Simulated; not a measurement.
The system is CuAs2.

```
As Cu
1.0
    -2.13338    2.13338    3.03308
     2.13338   -2.13338    3.03308
     2.13338    2.13338   -3.03308
As Cu
2 1
Direct
  0.25000 0.75000 0.50000
  0.75000 0.25000 0.50000
  0.00000 0.00000 0.00000
```

The cell comes from a database or a generator and needn't be the stable form of this composition.

```yaml
Program: an electronic-structure code
Task: single point
Functional: PBE
Potentials_or_basis: built-in PAW
Cutoff: "420 eV (not typed: the program's choice for these potentials)"
k_mesh: 9 × 9 × 9
Occupations: fermi-dirac, width 0.05 eV
Spin: no spin polarisation
```

On this cell: pressure 0.3 GPa; largest force under 0.003 eV/Å; band gap on the k mesh none (metal or under the smearing width).

The same run follows on a disturbed copy (atoms moved at random, drawn with an rms of 0.05 Å):

```
CELL_PARAMETERS angstrom
-2.13338 2.13338 3.03308
2.13338 -2.13338 3.03308
2.13338 2.13338 -3.03308
ATOMIC_POSITIONS crystal
As 0.24946 0.74293 0.48942
As 0.74104 0.23195 0.49244
Cu 0.99808 0.00179 0.99889
```

What changes?

The energy (extrapolated to zero smearing) moves by +2.2 meV/atom; pressure 0.4 GPa; largest force 0.148 eV/Å; band gap on the k mesh none (metal or under the smearing width).

Forces on the atoms (eV/Å):
```
As   0.063  0.003 -0.050
As   0.042 -0.033  0.138
Cu  -0.106  0.030 -0.088
```

Stress tensor (GPa, compression positive):
```
 0.23  0.01  0.05
 0.01  0.61 -0.04
 0.05 -0.04  0.50
```

Timing: of two timed runs behind this (PBE single point; inputs of 3 atoms), the shorter needed 8 s of wall time and the longer 70 s, on 2 threads of Intel Xeon at 2.5 GHz (Skylake/Cascade Lake). Launch command: `dft run input.yaml --threads 2 --pin off --max-ram 5120MiB --backend cpu --events-out ev --progress --plain --runs-dir out`. The hosts were shared with other jobs. The program was a development build.
